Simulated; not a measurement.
**The series with 30 electrons, Zn to Og⁸⁸⁺**

Aim: how levels and radii change as the nucleus grows at a fixed number of electrons, all in [Ar] 3d10 4s2.

Method: scalar-relativistic Kohn-Sham, r2SCAN, spin-unpolarised, spherical densities, finite nucleus. Code: a radial shooting solver on a logarithmic mesh, Libxc functionals.

### 1 What is computed

| Item | Value |
| --- | --- |
| electrons | 30 |
| ions | Zn, Sr⁸⁺, Pd¹⁶⁺, Xe²⁴⁺, Sm³²⁺, Yb⁴⁰⁺, Pt⁴⁸⁺, Rn⁵⁶⁺, Pu⁶⁴⁺, No⁷²⁺, Ds⁸⁰⁺, Og⁸⁸⁺ |
| configuration | [Ar] 3d10 4s2 |

Outer shells as boxes (Hund's rule):

[Ar] 3d10 4s2
```
[Ar] core
3d [↑↓][↑↓][↑↓][↑↓][↑↓]
4s [↑↓]
```

In the logs a row gives level, spin channel, occupation and eigenvalue; Etot, Ekin, Encl (electron-nucleus), Eh (Hartree) and Exc are energies, all in hartree; err is the last residual, it the number of iterations.

### 2 Zn

Settings of this run:

```text
Z 30
configuration [Ar] 3d10 4s2
relativity scalar-relativistic
functional r2scan,r2scan
spin unpolarised
nucleus finite rms 3.9283 fm
c 137.035999084
```

Command:

```console
python run_ks.py task.json out
```

The same process makes all the runs of this session.

What it wrote:

```text
1s      1   2.0000        -351.11393553
2s      1   2.0000         -42.96982919
2p      1   6.0000         -37.17773648
3s      1   2.0000          -4.90686373
3p      1   6.0000          -3.16281566
3d      1  10.0000          -0.38444445
4s      1   2.0000          -0.22858149
Etot -1796.2985742669762
Ekin 1824.9338304978703
Encl -4328.76494457811
Eh 779.3260018738922
Exc -71.79346206062849
err 5.243068935174138e-07
it 16
```

Highest occupied level: 4s at -6.220 eV.

Sizes of the orbitals, from the radial functions (bohr):

```csv
level,occupation,energy (eV),<r>,outermost maximum (interpolated),90 % within,nodes
1s,2,-9554.3,0.05032,0.0329,0.0899,0
2s,2,-1169.3,0.2258,0.189,0.349,1
2p,6,-1011.7,0.1982,0.152,0.324,0
3s,2,-133.52,0.6804,0.587,1.02,2
3p,6,-86.065,0.7132,0.592,1.10,1
3d,10,-10.461,0.9074,0.569,1.60,0
4s,2,-6.220,2.649,2.11,4.09,3
```

The radial density on a logarithmic grid:

```csv
r (bohr),4πr²ρ (e/bohr)
0.00167,0.6857
0.00251,1.445
0.00378,2.970
0.00568,5.874
0.00861,11.10
0.0129,18.99
0.0195,28.58
0.0293,35.78
0.0440,35.32
0.0662,29.79
0.0996,32.55
0.151,41.91
0.227,33.02
0.341,19.39
0.513,24.06
0.772,19.55
1.16,7.428
1.75,2.400
2.65,1.002
3.98,0.2762
5.99,0.02592
```

### 3 Sr⁸⁺

Settings of this run:

```text
Z 38
configuration [Ar] 3d10 4s2 4p0 5s0 4d0
relativity scalar-relativistic
functional r2scan,r2scan
spin unpolarised
nucleus finite rms 4.224 fm
c 137.035999084
```

What it wrote:

```text
1s      1   2.0000        -592.05497645
2s      1   2.0000         -84.72492089
2p      1   6.0000         -75.74854280
3s      1   2.0000         -17.24168429
3p      1   6.0000         -14.30354798
3d      1  10.0000          -9.46934211
4s      1   2.0000          -5.54419928
4p      1   0.0000          -4.70212728
5s      1   0.0000          -2.42885034
4d      1   0.0000          -3.38747263
Etot -3161.539141832736
Ekin 3242.788851358757
Encl -7469.428095833285
Eh 1166.5712633142075
Exc -101.47116067241554
err 8.636574156912627e-07
it 13
```

It took 0.12 s on 1 thread of Arm Neoverse N1, shared host; peak memory 0.23 GiB.

4s is the highest filled level (-150.87 eV).

### 4 Pd¹⁶⁺

Settings of this run:

```text
Z 46
configuration [Ar] 3d10 4s2 4p0 5s0 4d0
relativity scalar-relativistic
functional r2scan,r2scan
spin unpolarised
nucleus finite rms 4.5318 fm
c 137.035999084
```

What it wrote:

```text
1s      1   2.0000        -904.94136782
2s      1   2.0000        -145.22379856
2p      1   6.0000        -131.67303908
3s      1   2.0000         -37.88730562
3p      1   6.0000         -33.37674983
3d      1  10.0000         -26.28375346
4s      1   2.0000         -15.39760869
4p      1   0.0000         -13.85078375
5s      1   0.0000          -7.93188853
4d      1   0.0000         -11.46273462
Etot -4951.03867754158
Ekin 5139.357220941962
Encl -11501.346679141365
Eh 1541.9974202312806
Exc -131.04663957345727
err 2.247611083117234e-06
it 12
```

It took 0.11 s on 1 thread of Arm Neoverse N1, shared host; peak memory 0.23 GiB.

The top filled level is 4s, -418.99 eV.

### 5 Xe²⁴⁺

Settings of this run:

```text
Z 54
configuration [Ar] 3d10 4s2 4p0 5s0 4d0
relativity scalar-relativistic
functional r2scan,r2scan
spin unpolarised
nucleus finite rms 4.7859 fm
c 137.035999084
```

What it wrote:

```text
1s      1   2.0000       -1293.51881593
2s      1   2.0000        -225.11147584
2p      1   6.0000        -204.81471299
3s      1   2.0000         -66.66858173
3p      1   6.0000         -60.04104443
3d      1  10.0000         -50.39175975
4s      1   2.0000         -29.66807591
4p      1   0.0000         -27.23589885
5s      1   0.0000         -16.22734033
4d      1   0.0000         -23.69793549
Etot -7179.8689011256265
Ekin 7563.437710148364
Encl -16502.037606968574
Eh 1919.9423956019657
Exc -161.21139990738249
err 4.082972464981505e-06
it 11
```

Run time: 0.11 s. Hardware: 1 thread of Arm Neoverse N1, shared host; peak memory 0.23 GiB.

4s is the highest filled level (-807.31 eV).

### 6 Sm³²⁺

Settings of this run:

```text
Z 62
configuration [Ar] 3d10 4s2 4p0 5s0 4d0
relativity scalar-relativistic
functional r2scan,r2scan
spin unpolarised
nucleus finite rms 5.0819 fm
c 137.035999084
```

What it wrote:

```text
1s      1   2.0000       -1763.26016078
2s      1   2.0000        -325.89952646
2p      1   6.0000        -295.55015058
3s      1   2.0000        -103.98442204
3p      1   6.0000         -94.40200029
3d      1  10.0000         -81.74520378
4s      1   2.0000         -48.50097436
4p      1   0.0000         -44.88523540
5s      1   0.0000         -27.36486028
4d      1   0.0000         -40.04360852
Etot -9869.487776804368
Ekin 10584.62456417814
Encl -22566.339998177333
Eh 2304.4990072420874
Exc -192.27135004726378
err 4.033507214649794e-06
it 10
```

It took 0.1 s on 1 thread of Arm Neoverse N1, shared host; peak memory 0.23 GiB.

4s is the highest filled level (-1319.8 eV).

### 7 Yb⁴⁰⁺

Settings of this run:

```text
Z 70
configuration [Ar] 3d10 4s2 4p0 5s0 4d0
relativity scalar-relativistic
functional r2scan,r2scan
spin unpolarised
nucleus finite rms 5.3108 fm
c 137.035999084
```

What it wrote:

```text
1s      1   2.0000       -2321.52051382
2s      1   2.0000        -449.75238758
2p      1   6.0000        -404.42858476
3s      1   2.0000        -150.47014492
3p      1   6.0000        -136.66682712
3d      1  10.0000        -120.36524643
4s      1   2.0000         -72.14531219
4p      1   0.0000         -66.88518705
5s      1   0.0000         -41.45878286
4d      1   0.0000         -60.50610068
Etot -13048.208984385721
Ekin 14300.567925046886
Encl -29822.78530325342
Eh 2698.526027763435
Exc -224.51763394262372
err 5.364220076318838e-06
it 9
```

Wall time 0.1 s (1 thread of Arm Neoverse N1, shared host); peak memory 0.23 GiB.

4s is the highest filled level (-1963.2 eV).

### 8 Pt⁴⁸⁺

Settings of this run:

```text
Z 78
configuration [Ar] 3d10 4s2 4p0 5s0 4d0
relativity scalar-relativistic
functional r2scan,r2scan
spin unpolarised
nucleus finite rms 5.427 fm
c 137.035999084
```

What it wrote:

```text
1s      1   2.0000       -2978.17983338
2s      1   2.0000        -599.66023461
2p      1   6.0000        -532.13258840
3s      1   2.0000        -207.01496330
3p      1   6.0000        -187.10905973
3d      1  10.0000        -166.30337405
4s      1   2.0000        -100.95312860
4p      1   0.0000         -93.35695024
5s      1   0.0000         -58.67704375
4d      1   0.0000         -85.11478111
Etot -16753.15114568178
Ekin 18850.40380384092
Encl -38450.053631878094
Eh 3104.79112649152
Exc -258.2924441361239
err 3.6473572596878065e-06
it 9
```

Run time: 0.1 s. Hardware: 1 thread of Arm Neoverse N1, shared host; peak memory 0.23 GiB.

The top filled level is 4s, -2747.1 eV.

### 9 Rn⁵⁶⁺

Settings of this run:

```text
Z 86
configuration [Ar] 3d10 4s2 4p0 5s0 4d0
relativity scalar-relativistic
functional r2scan,r2scan
spin unpolarised
nucleus finite rms 5.6915 fm
c 137.035999084
```

What it wrote:

```text
1s      1   2.0000       -3746.44028932
2s      1   2.0000        -779.73925064
2p      1   6.0000        -679.47405489
3s      1   2.0000        -274.83781111
3p      1   6.0000        -246.06362560
3d      1  10.0000        -219.63074462
4s      1   2.0000        -135.40483267
4p      1   0.0000        -124.45182694
5s      1   0.0000         -79.25013001
4d      1   0.0000        -113.91299537
Etot -21032.863603114336
Ekin 24434.666128851495
Encl -48699.87349068027
Eh 3526.3746701534938
Exc -294.03091143905425
err 2.6715725412944445e-06
it 9
```

It took 0.1 s on 1 thread of Arm Neoverse N1, shared host; peak memory 0.23 GiB.

4s is the highest filled level (-3684.6 eV).

### 10 Pu⁶⁴⁺

Settings of this run:

```text
Z 94
configuration [Ar] 3d10 4s2 4p0 5s0 4d0
relativity scalar-relativistic
functional r2scan,r2scan
spin unpolarised
nucleus finite rms 5.8948 fm
c 137.035999084
```

What it wrote:

```text
1s      1   2.0000       -4644.71128097
2s      1   2.0000        -995.82602302
2p      1   6.0000        -847.39654753
3s      1   2.0000        -355.64313356
3p      1   6.0000        -313.92846585
3d      1  10.0000        -280.43297453
4s      1   2.0000        -176.16362518
4p      1   0.0000        -160.35084018
5s      1   0.0000        -103.49541671
4d      1   0.0000        -146.95405887
Etot -25953.036836082116
Ekin 31358.11613457751
Encl -60945.87344606372
Eh 3967.0560807532333
Exc -332.3356053491415
err 1.3648224928302787e-06
it 10
```

Wall time 0.11 s (1 thread of Arm Neoverse N1, shared host); peak memory 0.23 GiB.

Highest occupied level: 4s at -4793.7 eV.

### 11 No⁷²⁺

Settings of this run:

```text
Z 102
configuration [Ar] 3d10 4s2 4p0 5s0 4d0
relativity scalar-relativistic
functional r2scan,r2scan
spin unpolarised
nucleus finite rms 5.8989 fm
c 137.035999084
```

What it wrote:

```text
1s      1   2.0000       -5699.62947062
2s      1   2.0000       -1256.50060371
2p      1   6.0000       -1036.98082865
3s      1   2.0000        -451.88938946
3p      1   6.0000        -391.16899482
3d      1  10.0000        -348.80641431
4s      1   2.0000        -224.16936849
4p      1   0.0000        -201.26584398
5s      1   0.0000        -131.86260427
4d      1   0.0000        -184.29858687
Etot -31605.78503020295
Ekin 40110.54764829531
Encl -75774.0405069548
Eh 4431.8090930715725
Exc -374.10126461503455
err 1.2050546188864583e-06
it 10
```

Wall time 0.11 s (1 thread of Arm Neoverse N1, shared host); peak memory 0.23 GiB.

Highest occupied level: 4s at -6100.0 eV.

### 12 Ds⁸⁰⁺

Settings of this run:

```text
Z 110
configuration [Ar] 3d10 4s2 4p0 5s0 4d0
relativity scalar-relativistic
functional r2scan,r2scan
spin unpolarised
nucleus finite rms 6.0522 fm
c 137.035999084
```

What it wrote:

```text
1s      1   2.0000       -6948.11583627
2s      1   2.0000       -1574.26548623
2p      1   6.0000       -1249.46652074
3s      1   2.0000        -567.09593667
3p      1   6.0000        -478.32889878
3d      1  10.0000        -424.85849693
4s      1   2.0000        -280.74240839
4p      1   0.0000        -247.44338791
5s      1   0.0000        -164.99477758
4d      1   0.0000        -226.01422504
Etot -38117.46888188877
Ekin 51464.826535831635
Encl -94088.82497209404
Eh 4927.185914337703
Exc -420.65635996407013
err 7.146908378822475e-07
it 11
```

Wall time 0.12 s (1 thread of Arm Neoverse N1, shared host); peak memory 0.23 GiB.

Highest occupied level: 4s at -7639.4 eV.

### 13 Og⁸⁸⁺

Settings of this run:

```text
Z 118
configuration [Ar] 3d10 4s2 4p0 5s0 4d0
relativity scalar-relativistic
functional r2scan,r2scan
spin unpolarised
nucleus finite rms 6.1352 fm
c 137.035999084
```

What it wrote:

```text
1s      1   2.0000       -8448.27752625
2s      1   2.0000       -1968.95177348
2p      1   6.0000       -1486.24386526
3s      1   2.0000        -706.69033978
3p      1   6.0000        -576.03265847
3d      1  10.0000        -508.69956794
4s      1   2.0000        -347.86597025
4p      1   0.0000        -299.16591069
5s      1   0.0000        -203.90488895
4d      1   0.0000        -272.17443525
Etot -45680.89132669781
Ekin 66801.13476336777
Encl -117470.68964986212
Eh 5462.931609894969
Exc -474.2680500984286
err 6.821888131002163e-07
it 11
```

Run time: 0.13 s. Hardware: 1 thread of Arm Neoverse N1, shared host; peak memory 0.23 GiB.

Highest occupied level: 4s at -9465.9 eV.

### 14 All runs together

| ion | E (hartree) | ε(2p) (eV) | ε(3s) (eV) | ε(3p) (eV) | ε(3d) (eV) | ε(4s) (eV) | <r>(4s) (bohr) |
| --- | --- | --- | --- | --- | --- | --- | --- |
| Zn | -1796.29857 | -1011.7 | -133.52 | -86.065 | -10.461 | -6.220 | 2.649 |
| Sr⁸⁺ | -3161.53914 | -2061.2 | -469.17 | -389.22 | -257.67 | -150.87 | 1.202 |
| Pd¹⁶⁺ | -4951.03868 | -3583.0 | -1031.0 | -908.23 | -715.22 | -418.99 | 0.8258 |
| Xe²⁴⁺ | -7179.86890 | -5573.3 | -1814.1 | -1633.8 | -1371.2 | -807.31 | 0.6317 |
| Sm³²⁺ | -9869.4878 | -8042.3 | -2829.6 | -2568.8 | -2224.4 | -1319.8 | 0.5104 |
| Yb⁴⁰⁺ | -13048.2090 | -11005.1 | -4094.5 | -3718.9 | -3275.3 | -1963.2 | 0.4263 |
| Pt⁴⁸⁺ | -16753.1511 | -14480.1 | -5633.2 | -5091.5 | -4525.3 | -2747.1 | 0.3640 |
| Rn⁵⁶⁺ | -21032.8636 | -18489.4 | -7478.7 | -6695.7 | -5976.5 | -3684.6 | 0.3156 |
| Pu⁶⁴⁺ | -25953.0368 | -23059 | -9677.5 | -8542.4 | -7631.0 | -4793.7 | 0.2765 |
| No⁷²⁺ | -31605.7850 | -28218 | -12296.5 | -10644.3 | -9491.5 | -6100.0 | 0.2439 |
| Ds⁸⁰⁺ | -38117.4689 | -34000 | -15431.5 | -13016.0 | -11561.0 | -7639.4 | 0.2160 |
| Og⁸⁸⁺ | -45680.8913 | -40443 | -19230.0 | -15674.6 | -13842.4 | -9465.9 | 0.1914 |

**Reading.** Between Zn and Og⁸⁸⁺, 4s binds 1522 times more strongly and its mean radius falls by a factor 13.8. The order of these tabulated levels, which need not hold every outer shell, does not change along the series. The configuration is held, so it need not be the ground state of every ion.
